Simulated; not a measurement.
# AlGaN2: symmetry broken, then relaxed and further scans, part 2 of 3

Aim: for AlGaN2, break the symmetry and see whether a relaxation comes back and disturb the structure and relax it again.

DFT r2SCAN, scalar-relativistic, plane waves, PAW. Earlier steps stand in the parts before.

**5. Relaxing from there**

input.yaml reads:

```yaml
crystal:
  lattice:
    - [3.13852642, 0.0, 0.0]
    - [0.0, 3.13852642, 0.0]
    - [0.0, 0.0, 8.8447134631]
  atoms:
    - { symbol: Al, position: [0.4779824094, 0.4697197103, 0.260541504] }
    - { symbol: Al, position: [0.4779824094, 0.4697197103, 0.760541504] }
    - { symbol: Ga, position: [0.0073391969, 0.0100934299, -0.0035138347] }
    - { symbol: Ga, position: [0.0073391969, 0.0100934299, 0.4964861653] }
    - { symbol: "N", position: [0.5073391969, 0.0100934299, 0.3660277509] }
    - { symbol: "N", position: [0.5073391969, 0.0100934299, 0.8660277509] }
    - { symbol: "N", position: [0.0073391969, 0.5100934299, 0.1269445797] }
    - { symbol: "N", position: [0.0073391969, 0.5100934299, 0.6269445797] }
basis:
  ecutwfc: 500
kpoints:
  mp_grid: { grid: [8, 8, 4] }
hamiltonian:
  xc: r2scan
scf:
  occupations: { method: gaussian, width: 0.05 }
output:
  forces: true
  stress: true
  eigenvalues: true
relax:
  adjacent_minimum: "off"
  f_tol: 0.01
  max_steps: 80
  cell: { stress_tol: 0.1 }
```

Launch:

```console
dft run input.yaml --threads 1 --pin off --max-ram 2560MiB --backend cpu --events-out ev --progress --plain --runs-dir out
```

The program printed:

```text
Warning: RAYON_NUM_THREADS=1 ignored (pool sized by the plan → 1); use --threads N
Engine: dft, x86_64-unknown-linux-gnu
Pseudopotentials: kind: paw
Pseudopotential: Al, paw, valence charge 3, recommended cutoff 500 eV (meta_gga), Al.paw
Pseudopotential: Ga, paw, valence charge 13, recommended cutoff 500 eV (meta_gga), Ga.paw
Pseudopotential: N, paw, valence charge 5, recommended cutoff 500 eV (meta_gga), N.paw
Functional definition: r2SCAN
  parameter k0 = 0.174
  parameter k1 = 0.065
  parameter a1 = 4.9479
  exchange = r2scan_x(k0 = k0, k1 = k1, a1 = a1)
  correlation = r2scan_c
Crystal: 8 atoms, lattice volume = 87.124 Å³
Basis set: ecut = 500 eV, 2213 PW (Γ), exchange–correlation on 96×96×288 points (64 copies of the dense FFT grid, shifted against one another)
Bands: 34, of which v1, the nominal top of the filled ones, is band 26 counted from 1 (25 counted from 0)
Symmetry: 2 space group operations
Space group: P1 (ITA 1), of the structure as read, at distance tolerance 4.4e-5 Å
k-points: 132 of 256 (time reversal used)
Non-local potential: Al, projectors of the file, l = 0: 2, l = 1: 2, l = 2: 1
Non-local potential: Ga, projectors of the file, l = 0: 2, l = 1: 2, l = 2: 3, l = 3: 1
Non-local potential: N, projectors of the file, l = 0: 2, l = 1: 2, l = 2: 1
PAW form: soft (Blöchl's): semilocal exchange-correlation on the pseudo side does not see the compensation charge
PAW frozen core: Al, regenerated for the run's functional (the file was generated under x = pbe(κ = 0.804, μ = 0.2195149727645171), c = pbe(β = 0.06672455060314922))
PAW frozen core: Ga, regenerated for the run's functional (the file was generated under x = pbe(κ = 0.804, μ = 0.2195149727645171), c = pbe(β = 0.06672455060314922))
PAW frozen core: N, regenerated for the run's functional (the file was generated under x = pbe(κ = 0.804, μ = 0.2195149727645171), c = pbe(β = 0.06672455060314922))
PAW one-centre angular grid: Al, 302 points (default); XC on 160 Gauss nodes
PAW one-centre angular grid: Ga, 590 points (default); XC on 160 Gauss nodes
PAW one-centre angular grid: N, 302 points (default); XC on 160 Gauss nodes
Initial density: superposition of atomic densities (neutral atoms: chi_scale 0, normalization atom), corrected by the library's trained network
Initial wavefunctions: pseudopotential atomic-orbital guess
Functional: x = r2scan, c = r2scan; τ floored in thin density (d = 2e-4 eV/Å³)
SCF iter   1: F=—  HF=-10208.561239 eV  |F-HF|=—  |Δ(HF+E_count)|=         —  Δρ=9.93e-3  dr2=5.31e-2  dr2_τ=5.19e-1  ethr=1.77e-3  ⟨swp⟩=6.8  Hψ=20269  notcnv=0  defer=12
preconditioner: auto → Resta (q_TF=auto, 2.503 Å⁻¹)  ε∞=3.9  [insulator: Δε(μ)=2.896 eV  Ē_g=16.714 eV  σ=0.050 eV  W_gap=1.00  n_scr=26 (ndim 8)  ℏωp=28.7 eV  f_vac=0.000  D(μ)=0.00/eV (n_scr^D=0)  ε∞_Penn≈3.9]
SCF iter   2: F=—  HF=-10208.761236 eV  |F-HF|=—  |Δ(HF+E_count)|=   2.00e-1  Δρ=5.39e-3  dr2=1.93e-2  dr2_τ=4.19e-4  ethr=1.02e-4  ⟨swp⟩=2.2  Hψ=9661  notcnv=0  defer=407
SCF iter   3: F=—  HF=-10208.759201 eV  |F-HF|=—  |Δ(HF+E_count)|=   2.03e-3  Δρ=3.10e-3  dr2=4.20e-3  dr2_τ=2.52e-4  ethr=3.71e-5  ⟨swp⟩=2.9  Hψ=7729  notcnv=0  defer=407
SCF iter   4: F=—  HF=-10208.758889 eV  |F-HF|=—  |Δ(HF+E_count)|=   3.12e-4  Δρ=3.60e-4  dr2=1.17e-4  dr2_τ=4.63e-5  ethr=8.07e-6  ⟨swp⟩=2.0  Hψ=7512  notcnv=0  defer=407
SCF iter   5: F=—  HF=-10208.758902 eV  |F-HF|=—  |Δ(HF+E_count)|=   1.38e-5  Δρ=1.59e-4  dr2=1.37e-5  dr2_τ=2.11e-6  ethr=2.26e-7  ⟨swp⟩=2.0  Hψ=7239  notcnv=0  defer=407
SCF iter   6: F=—  HF=-10208.758906 eV  |F-HF|=—  |Δ(HF+E_count)|=   3.53e-6  Δρ=7.88e-5  dr2=5.65e-6  dr2_τ=8.49e-7  ethr=2.64e-8  ⟨swp⟩=2.3  Hψ=7345  notcnv=0  defer=407
SCF iter   7: F=—  HF=-10208.758905 eV  |F-HF|=—  |Δ(HF+E_count)|=   8.88e-7  Δρ=1.50e-5  dr2=2.35e-7  dr2_τ=1.69e-8  ethr=1.09e-8  ⟨swp⟩=2.0  Hψ=5464  notcnv=0  defer=407
SCF iter   8: F=-10208.758905 eV  HF=-10208.758905 eV  |F-HF|=1.85e-8  |Δ(HF+E_count)|=   1.01e-8  Δρ=6.42e-6  dr2=3.88e-8  dr2_τ=2.26e-9  ethr=1.92e-10  ⟨swp⟩=9.7  Hψ=20024  notcnv=0
SCF 1 converged in 8 iterations: F = -10208.758905 eV  dr2 = 3.88e-8
relax step   1: F+E_penalty+E_count = -10208.75890507 eV  Δ(F+E_penalty+E_count) = +0.000e0 eV  max|allowed force component| = 3.312e0 eV/Å  Δτ_max = 0.0000 Å  P = +2.940 GPa  Ω = 87.124 Å³  (8 SCF iters, dr2 threshold 1.00e-7 eV, accepted)
Crystal: 8 atoms, lattice volume = 87.200 Å³
Basis set: ecut = 500 eV, 2207 PW (Γ), exchange–correlation on 96×96×288 points (64 copies of the dense FFT grid, shifted against one another)
Initial density: handed on by an earlier stage of this run
Initial wavefunctions: those handed on with the density
iter 1 solved again at ethr=1.01e-4 eV; its pass at ethr=3.10e-3 eV (dr2=5.25e-2 eV) is discarded
SCF iter   1: F=—  HF=-10209.297231 eV  |F-HF|=—  |Δ(HF+E_count)|=         —  Δρ=1.05e-2  dr2=5.19e-2  dr2_τ=7.00e-2  ethr=1.01e-4  ⟨swp⟩=1.6  Hψ=23490  notcnv=0
preconditioner: auto → Resta (q_TF=auto, 2.503 Å⁻¹)  ε∞=4.0  [insulator: Δε(μ)=3.269 eV  Ē_g=16.624 eV  σ=0.050 eV  W_gap=1.00  n_scr=26 (ndim 8)  ℏωp=28.7 eV  f_vac=0.000  D(μ)=0.00/eV (n_scr^D=0)  ε∞_Penn≈4.0]
SCF iter   2: F=—  HF=-10209.315896 eV  |F-HF|=—  |Δ(HF+E_count)|=   1.87e-2  Δρ=4.88e-3  dr2=1.12e-2  dr2_τ=5.29e-4  ethr=9.98e-5  ⟨swp⟩=2.2  Hψ=7165  notcnv=0
SCF iter   3: F=—  HF=-10209.316217 eV  |F-HF|=—  |Δ(HF+E_count)|=   3.21e-4  Δρ=1.23e-3  dr2=1.27e-3  dr2_τ=1.25e-4  ethr=2.16e-5  ⟨swp⟩=3.0  Hψ=8847  notcnv=0
SCF iter   4: F=—  HF=-10209.316479 eV  |F-HF|=—  |Δ(HF+E_count)|=   2.61e-4  Δρ=3.36e-4  dr2=9.41e-5  dr2_τ=4.50e-6  ethr=2.45e-6  ⟨swp⟩=2.6  Hψ=7782  notcnv=0
SCF iter   5: F=—  HF=-10209.316493 eV  |F-HF|=—  |Δ(HF+E_count)|=   1.48e-5  Δρ=1.35e-4  dr2=1.13e-5  dr2_τ=3.43e-7  ethr=1.81e-7  ⟨swp⟩=2.0  Hψ=7877  notcnv=0
SCF iter   6: F=—  HF=-10209.316483 eV  |F-HF|=—  |Δ(HF+E_count)|=   1.04e-5  Δρ=4.05e-5  dr2=1.26e-6  dr2_τ=1.45e-7  ethr=2.17e-8  ⟨swp⟩=2.0  Hψ=7899  notcnv=0
SCF iter   7: F=-10209.316483 eV  HF=-10209.316484 eV  |F-HF|=2.25e-8  |Δ(HF+E_count)|=   5.16e-7  Δρ=1.59e-5  dr2=1.62e-7  dr2_τ=2.22e-8  ethr=1.54e-9  ⟨swp⟩=6.4  Hψ=19421  notcnv=0
SCF 2 converged in 7 iterations: F = -10209.316483 eV  dr2 = 1.62e-7
relax step   2: F+E_penalty+E_count = -10209.31648348 eV  Δ(F+E_penalty+E_count) = -5.576e-1 eV  max|allowed force component| = 1.919e0 eV/Å  Δτ_max = 0.0776 Å  P = +1.250 GPa  Ω = 87.200 Å³  energy of the carried Pulay correction = -3.419e-5 eV  (7 SCF iters, dr2 threshold 8.00e-7 eV, accepted)
Crystal: 8 atoms, lattice volume = 87.006 Å³
Basis set: ecut = 500 eV, 2203 PW (Γ), exchange–correlation on 96×96×288 points (64 copies of the dense FFT grid, shifted against one another)
iter 1 solved again at ethr=1.86e-4 eV; its pass at ethr=3.10e-3 eV (dr2=9.68e-2 eV) is discarded
SCF iter   1: F=—  HF=-10209.590748 eV  |F-HF|=—  |Δ(HF+E_count)|=         —  Δρ=1.24e-2  dr2=9.76e-2  dr2_τ=1.13e-1  ethr=1.86e-4  ⟨swp⟩=1.5  Hψ=25178  notcnv=0
preconditioner: auto → Resta (q_TF=auto, 2.504 Å⁻¹)  ε∞=4.0  [insulator: Δε(μ)=3.300 eV  Ē_g=16.647 eV  σ=0.050 eV  W_gap=1.00  n_scr=26 (ndim 8)  ℏωp=28.7 eV  f_vac=0.000  D(μ)=0.00/eV (n_scr^D=0)  ε∞_Penn≈4.0]
SCF iter   2: F=—  HF=-10209.596969 eV  |F-HF|=—  |Δ(HF+E_count)|=   6.22e-3  Δρ=6.16e-3  dr2=2.22e-2  dr2_τ=7.32e-4  ethr=1.86e-4  ⟨swp⟩=2.6  Hψ=7546  notcnv=0
SCF iter   3: F=—  HF=-10209.591011 eV  |F-HF|=—  |Δ(HF+E_count)|=   5.96e-3  Δρ=1.62e-3  dr2=2.03e-3  dr2_τ=5.37e-4  ethr=4.27e-5  ⟨swp⟩=2.2  Hψ=7368  notcnv=0
SCF iter   4: F=—  HF=-10209.590674 eV  |F-HF|=—  |Δ(HF+E_count)|=   3.36e-4  Δρ=4.47e-4  dr2=1.02e-4  dr2_τ=5.04e-6  ethr=3.89e-6  ⟨swp⟩=2.6  Hψ=7113  notcnv=0
SCF iter   5: F=—  HF=-10209.590694 eV  |F-HF|=—  |Δ(HF+E_count)|=   1.95e-5  Δρ=1.11e-4  dr2=8.77e-6  dr2_τ=3.11e-7  ethr=1.95e-7  ⟨swp⟩=3.0  Hψ=9007  notcnv=0
SCF iter   6: F=—  HF=-10209.590689 eV  |F-HF|=—  |Δ(HF+E_count)|=   4.59e-6  Δρ=4.71e-5  dr2=1.50e-6  dr2_τ=8.44e-8  ethr=1.69e-8  ⟨swp⟩=2.0  Hψ=7903  notcnv=0
SCF iter   7: F=-10209.590689 eV  HF=-10209.590689 eV  |F-HF|=1.01e-7  |Δ(HF+E_count)|=   6.73e-7  Δρ=1.65e-5  dr2=1.77e-7  dr2_τ=7.61e-9  ethr=1.54e-9  ⟨swp⟩=6.4  Hψ=19571  notcnv=0
SCF 3 converged in 7 iterations: F = -10209.590689 eV  dr2 = 1.77e-7
relax step   3: F+E_penalty+E_count = -10209.59068863 eV  Δ(F+E_penalty+E_count) = -2.742e-1 eV  max|allowed force component| = 5.960e-2 eV/Å  Δτ_max = 0.0730 Å  P = +0.292 GPa  Ω = 87.006 Å³  energy of the carried Pulay correction = +5.239e-5 eV  (7 SCF iters, dr2 threshold 8.00e-7 eV, accepted)
Crystal: 8 atoms, lattice volume = 87.030 Å³
Basis set: ecut = 500 eV, 2205 PW (Γ), exchange–correlation on 96×96×288 points (64 copies of the dense FFT grid, shifted against one another)
iter 1 solved again at ethr=1.29e-5 eV; its pass at ethr=3.10e-3 eV (dr2=6.69e-3 eV) is discarded
SCF iter   1: F=—  HF=-10209.608907 eV  |F-HF|=—  |Δ(HF+E_count)|=         —  Δρ=4.24e-3  dr2=6.72e-3  dr2_τ=1.14e-2  ethr=1.29e-5  ⟨swp⟩=1.5  Hψ=22902  notcnv=0
preconditioner: auto → Resta (q_TF=auto, 2.504 Å⁻¹)  ε∞=4.0  [insulator: Δε(μ)=3.371 eV  Ē_g=16.653 eV  σ=0.050 eV  W_gap=1.00  n_scr=26 (ndim 8)  ℏωp=28.7 eV  f_vac=0.000  D(μ)=0.00/eV (n_scr^D=0)  ε∞_Penn≈4.0]
SCF iter   2: F=—  HF=-10209.613400 eV  |F-HF|=—  |Δ(HF+E_count)|=   4.49e-3  Δρ=2.24e-3  dr2=1.97e-3  dr2_τ=2.14e-5  ethr=1.29e-5  ⟨swp⟩=2.5  Hψ=8392  notcnv=0
SCF iter   3: F=—  HF=-10209.613176 eV  |F-HF|=—  |Δ(HF+E_count)|=   2.24e-4  Δρ=2.58e-4  dr2=5.94e-5  dr2_τ=4.51e-6  ethr=3.78e-6  ⟨swp⟩=2.0  Hψ=7923  notcnv=0
SCF iter   4: F=—  HF=-10209.613206 eV  |F-HF|=—  |Δ(HF+E_count)|=   3.02e-5  Δρ=1.20e-4  dr2=8.86e-6  dr2_τ=4.33e-7  ethr=1.14e-7  ⟨swp⟩=2.0  Hψ=7843  notcnv=0
SCF iter   5: F=—  HF=-10209.613208 eV  |F-HF|=—  |Δ(HF+E_count)|=   2.49e-6  Δρ=5.53e-5  dr2=1.91e-6  dr2_τ=8.33e-8  ethr=1.70e-8  ⟨swp⟩=2.0  Hψ=7900  notcnv=0
SCF iter   6: F=-10209.613208 eV  HF=-10209.613208 eV  |F-HF|=1.15e-7  |Δ(HF+E_count)|=   4.52e-7  Δρ=2.04e-5  dr2=3.09e-7  dr2_τ=2.56e-8  ethr=1.54e-9  ⟨swp⟩=6.1  Hψ=19163  notcnv=0
SCF 4 converged in 6 iterations: F = -10209.613208 eV  dr2 = 3.09e-7
relax step   4: F+E_penalty+E_count = -10209.61320774 eV  Δ(F+E_penalty+E_count) = -2.252e-2 eV  max|allowed force component| = 6.157e-2 eV/Å  Δτ_max = 0.0139 Å  P = +0.231 GPa  Ω = 87.030 Å³  energy of the carried Pulay correction = +4.189e-5 eV  (6 SCF iters, dr2 threshold 8.00e-7 eV, accepted)
Crystal: 8 atoms, lattice volume = 87.101 Å³
iter 1 solved again at ethr=8.07e-7 eV; its pass at ethr=3.10e-3 eV (dr2=4.20e-4 eV) is discarded
SCF iter   1: F=—  HF=-10209.615672 eV  |F-HF|=—  |Δ(HF+E_count)|=         —  Δρ=1.04e-3  dr2=4.84e-4  dr2_τ=1.20e-3  ethr=8.07e-7  ⟨swp⟩=2.2  Hψ=21741  notcnv=0
preconditioner: auto → Resta (q_TF=auto, 2.504 Å⁻¹)  ε∞=4.0  [insulator: Δε(μ)=3.370 eV  Ē_g=16.639 eV  σ=0.050 eV  W_gap=1.00  n_scr=26 (ndim 8)  ℏωp=28.7 eV  f_vac=0.000  D(μ)=0.00/eV (n_scr^D=0)  ε∞_Penn≈4.0]
SCF iter   2: F=—  HF=-10209.615963 eV  |F-HF|=—  |Δ(HF+E_count)|=   2.91e-4  Δρ=5.51e-4  dr2=1.37e-4  dr2_τ=1.86e-6  ethr=8.07e-7  ⟨swp⟩=2.6  Hψ=7766  notcnv=0
SCF iter   3: F=—  HF=-10209.615946 eV  |F-HF|=—  |Δ(HF+E_count)|=   1.71e-5  Δρ=7.41e-5  dr2=4.75e-6  dr2_τ=4.04e-7  ethr=2.64e-7  ⟨swp⟩=3.0  Hψ=8613  notcnv=0
SCF iter   4: F=—  HF=-10209.615948 eV  |F-HF|=—  |Δ(HF+E_count)|=   1.81e-6  Δρ=3.89e-5  dr2=9.35e-7  dr2_τ=7.55e-8  ethr=1.54e-9  ⟨swp⟩=6.7  Hψ=20019  notcnv=0
SCF iter   5: F=-10209.615947 eV  HF=-10209.615947 eV  |F-HF|=3.08e-8  |Δ(HF+E_count)|=   1.15e-7  Δρ=1.67e-5  dr2=1.69e-7  dr2_τ=6.91e-9  ethr=1.54e-9  ⟨swp⟩=5.0  Hψ=18204  notcnv=0
SCF 5 converged in 5 iterations: F = -10209.615947 eV  dr2 = 1.69e-7
relax step   5: F+E_penalty+E_count = -10209.61594746 eV  Δ(F+E_penalty+E_count) = -2.740e-3 eV  max|allowed force component| = 1.555e-3 eV/Å  Δτ_max = 0.0036 Å  P = +0.059 GPa  Ω = 87.101 Å³  energy of the carried Pulay correction = +9.890e-6 eV  (5 SCF iters, dr2 threshold 8.00e-7 eV, accepted)
Initial wavefunctions: pseudopotential atomic-orbital guess (no wavefunctions were taken with the density)
iter 1 solved again at ethr=3.85e-8 eV; its pass at ethr=3.10e-3 eV (dr2=2.00e-5 eV) is discarded
SCF iter   1: F=—  HF=-10209.615941 eV  |F-HF|=—  |Δ(HF+E_count)|=         —  Δρ=1.67e-5  dr2=1.71e-7  dr2_τ=6.99e-9  ethr=3.85e-8  ⟨swp⟩=3.0  Hψ=32258  notcnv=0
preconditioner: auto → Resta (q_TF=auto, 2.504 Å⁻¹)  ε∞=4.0  [insulator: Δε(μ)=3.370 eV  Ē_g=16.642 eV  σ=0.050 eV  W_gap=1.00  n_scr=26 (ndim 8)  ℏωp=28.7 eV  f_vac=0.000  D(μ)=0.00/eV (n_scr^D=0)  ε∞_Penn≈4.0]
SCF iter   2: F=—  HF=-10209.615942 eV  |F-HF|=—  |Δ(HF+E_count)|=   1.32e-7  Δρ=1.01e-5  dr2=6.62e-8  dr2_τ=2.06e-9  ethr=3.28e-10  ⟨swp⟩=2.1  Hψ=6997  notcnv=0
SCF iter   3: F=—  HF=-10209.615942 eV  |F-HF|=—  |Δ(HF+E_count)|=   3.98e-8  Δρ=4.83e-6  dr2=1.73e-8  dr2_τ=5.12e-10  ethr=1.27e-10  ⟨swp⟩=3.0  Hψ=8287  notcnv=0
SCF iter   4: F=-10209.615942 eV  HF=-10209.615942 eV  |F-HF|=0.00e0  |Δ(HF+E_count)|=   1.21e-8  Δρ=6.73e-7  dr2=1.67e-10  dr2_τ=1.03e-11  ethr=1.00e-12  ⟨swp⟩=4.2  Hψ=19943  notcnv=0
SCF 6 converged in 4 iterations: F = -10209.615942 eV  dr2 = 1.67e-10
relax step   6: F+E_penalty+E_count = -10209.61594164 eV  Δ(F+E_penalty+E_count) = +5.825e-6 eV  max|allowed force component| = 1.632e-3 eV/Å  Δτ_max = 0.0000 Å  P = +0.058 GPa  Ω = 87.101 Å³  stress off target by 7.13e-2 GPa  SCF on the basis re-selected at this cell (its energy is not comparable with the rows above)  (4 SCF iters)
basis re-selected at this cell: Δ(F+E_penalty+E_count) = +5.825e-6 eV, ΔP = -0.000 GPa vs the last step (what re-selecting the basis moved, of the pressure what is left beyond the Pulay correction that the steps carried, after the strain that the cell walked since its last selection, with what the two solves' SCF thresholds leave and, on support functions, any second-order correction that the steps lacked; it is no measure of the basis error at this ecutwfc). This SCF's stress stands 7.13e-2 GPa from its target on what of the cell is left free (relax.cell.stress_tol is 1.00e-1 GPa) and its largest allowed force component is 1.63e-3 eV/Å (relax.f_tol is 1.00e-2 eV/Å): within both
SCF converged after 4 iterations
Free energy (F): -10209.615942 eV
Harris-Foulkes:  -10209.615942 eV  (|F-HF|=0.00e0)
Internal energy: -10209.615942 eV  (E = F + TS)
E sigma→0 (E₀):  -10209.615942 eV
Fermi energy:    9.861153 eV
--- Per-component energies (eV) ---
  E_band       = -24.145369
  E_kinetic    = 815.141591
  E_local      = -4941.419913  (includes V_loc(G=0)·N_el)
  E_nonlocal   = 1061.401902
  E_hartree    = 2244.605070
  E_xc         = -441.230015
  E_vxc        = -525.564988  (∫ρ·V_xc dr)
  E_paw        = -5479.381933  (= ΣΔE_a)
  E_vpaw       = -951.409565  (= ΣTr[D̂ρ^β])
  E_aug_tail   = -0.000029  (compensation charges beyond the density's cutoff)
  E_vtau       = 28.495550  (kinetic-family band-sum trace: ∫τ·v_τ [+ j·A + Jᵃ·Aᵃ] dr)
  E_ewald      = -3467.188001
  E_core_change = -1.544614  (= ΣΔE_core)
  E_smearing   = -0.000000  (= −TS)
  E_closure    = 0.000000  (closes the sum)
  Σ components = -10209.615942   (vs F -10209.615942, Δ=0.00e0)
--- Forces (eV/Å), atoms counted from 1 ---
  atom   1  Al     0.00076722    -0.00093115    -0.00023798
  atom   2  Al     0.00076722    -0.00093115    -0.00023798
  atom   3  Ga     0.00082739     0.00000722    -0.00114877
  atom   4  Ga     0.00082739     0.00000722    -0.00114877
  atom   5  N     -0.00103565     0.00092674     0.00163233
  atom   6  N     -0.00103565     0.00092674     0.00163233
  atom   7  N     -0.00056215    -0.00000981    -0.00024474
  atom   8  N     -0.00056215    -0.00000981    -0.00024474
  max |Σ_I F_I| component: 1.40e-5 eV/Å
--- Stress (GPa, compression-positive) ---
        0.068277       0.002329       0.009142
        0.002329       0.062898      -0.009516
        0.009142      -0.009516       0.043022
  P = ⅓ Tr σ = 0.0581 GPa (0.581 kbar)
--- Band table (eV; the first three rows and the last of 132) ---
  k-point 0: bands = ["-8.1259", "-7.3821", "-7.0465", "-6.5632", "-5.2214", "-5.2213", "-5.2138", "-5.2137", "-5.1470", "-5.1111", "-4.9934", "-4.9933", "-4.9205", "-4.0975", "2.5634", "4.2609", "5.5995", "5.7814", "5.7820", "6.5527", "6.5530", "7.1804", "7.1812", "7.9610", "8.1752", "8.1758", "11.5462", "12.2648", "14.0053", "14.1681", "16.5682", "16.9082", "18.2847", "20.1630"]
  k-point 1: bands = ["-8.0589", "-7.5914", "-6.8746", "-6.5925", "-5.2202", "-5.2202", "-5.2149", "-5.2148", "-5.1453", "-5.1259", "-4.9934", "-4.9933", "-4.7991", "-4.2233", "2.7501", "3.8646", "5.8519", "5.8525", "6.0551", "6.3458", "6.3463", "7.4188", "7.4195", "7.6137", "8.0708", "8.0714", "11.8864", "12.5148", "13.5045", "13.8735", "16.6544", "17.0362", "18.4561", "20.0582"]
  k-point 2: bands = ["-7.8680", "-7.8680", "-6.6907", "-6.6907", "-5.2176", "-5.2176", "-5.2175", "-5.2175", "-5.1393", "-5.1393", "-4.9933", "-4.9933", "-4.5159", "-4.5159", "3.2388", "3.2388", "6.0534", "6.0534", "6.0539", "6.0539", "6.8594", "6.8594", "7.7891", "7.7891", "7.7897", "7.7897", "12.6359", "12.6359", "13.1698", "13.1698", "16.8785", "16.8785", "19.2295", "19.2295"]
  k-point 131: bands = ["-6.5595", "-6.5595", "-6.5593", "-6.5593", "-5.2014", "-5.2014", "-5.0458", "-5.0458", "-5.0212", "-5.0212", "-3.8886", "-3.8886", "-3.8885", "-3.8885", "2.3739", "2.3739", "3.3830", "3.3830", "5.1042", "5.1042", "5.3518", "5.3518", "5.3520", "5.3520", "5.3923", "5.3923", "13.3064", "13.3064", "13.3067", "13.3067", "16.3835", "16.3835", "18.5814", "18.5814"]
--- Relaxed structure (5 steps of the walk, 5 accepted, 1 SCFs on fresh bases) ---
  F+E_penalty+E_count = -10209.61594164 eV   max|allowed force component| = 1.632e-3 eV/Å   (the final SCF, on the basis selected at the relaxed cell)
  cell:  # Å, volume = 87.1013 Å³
    - [3.137981232668219, -5.1943308117656905e-5, -5.010368733841922e-5]
    - [-5.1943308117656905e-5, 3.138086755283066, 0.00010325768397469564]
    - [-0.00014119771467562459, 0.00029099153723852216, 8.845239203649843]
  atoms:
    - { symbol: Al, position: [0.4999926310634656, 0.5000145812856773, 0.2500023116999158] }
    - { symbol: Al, position: [0.4999926310634656, 0.5000145812856772, 0.7500023116999156] }
    - { symbol: Ga, position: [-4.727172461322761e-6, 7.989571384263288e-6, 5.830013585016968e-6] }
    - { symbol: Ga, position: [-4.727172461322764e-6, 7.98957138426329e-6, 0.5000058300135848] }
    - { symbol: N, position: [0.500011820650948, -1.778082855460655e-5, 0.36953678923651156] }
    - { symbol: N, position: [0.500011820650948, -1.7780828554606553e-5, 0.8695367892365115] }
    - { symbol: N, position: [2.755580477090711e-7, 0.49999520997149294, 0.13045506894998735] }
    - { symbol: N, position: [2.755580477090728e-7, 0.4999952099714928, 0.6304550689499873] }
```

It took 4 min on 1 thread of Intel Xeon Platinum 8559C (Emerald Rapids), shared host; peak memory 0.81 GiB.

Step by step:

| step | E - E(step 1) (eV/cell) | largest force component (eV/Å) | pressure (GPa) | volume (Å³) |
| --- | --- | --- | --- | --- |
| 1 | 0.0000 | 3.3116 | 2.94 | 87.12 |
| 2 | -0.5576 | 1.9186 | 1.25 | 87.20 |
| 3 | -0.8318 | 0.0596 | 0.29 | 87.01 |
| 4 | -0.8543 | 0.0616 | 0.23 | 87.03 |
| 5 | -0.8570 | 0.0016 | 0.06 | 87.10 |
| 6 | -0.8570 | 0.0016 | 0.06 | 87.10 |

Step 1 is the start. Step 6 repeats the geometry before it on a plane-wave basis chosen anew for that cell, so its energy need not be comparable with the rows above.

|  | before | after | change |
| --- | --- | --- | --- |
| a (Å) | 3.139 | 3.138 | 0.0 % |
| b (Å) | 3.139 | 3.138 | 0.0 % |
| c (Å) | 8.845 | 8.845 | 0.0 % |
| volume (Å³/atom) | 10.89 | 10.89 | 0.0 % |
| shortest distance (Å) | 1.720 | 1.892 | +10.0 % |
| space group (0.01 Å) | P1 | P-4m2 | changed |

(Part 2 of 3 ends here.)
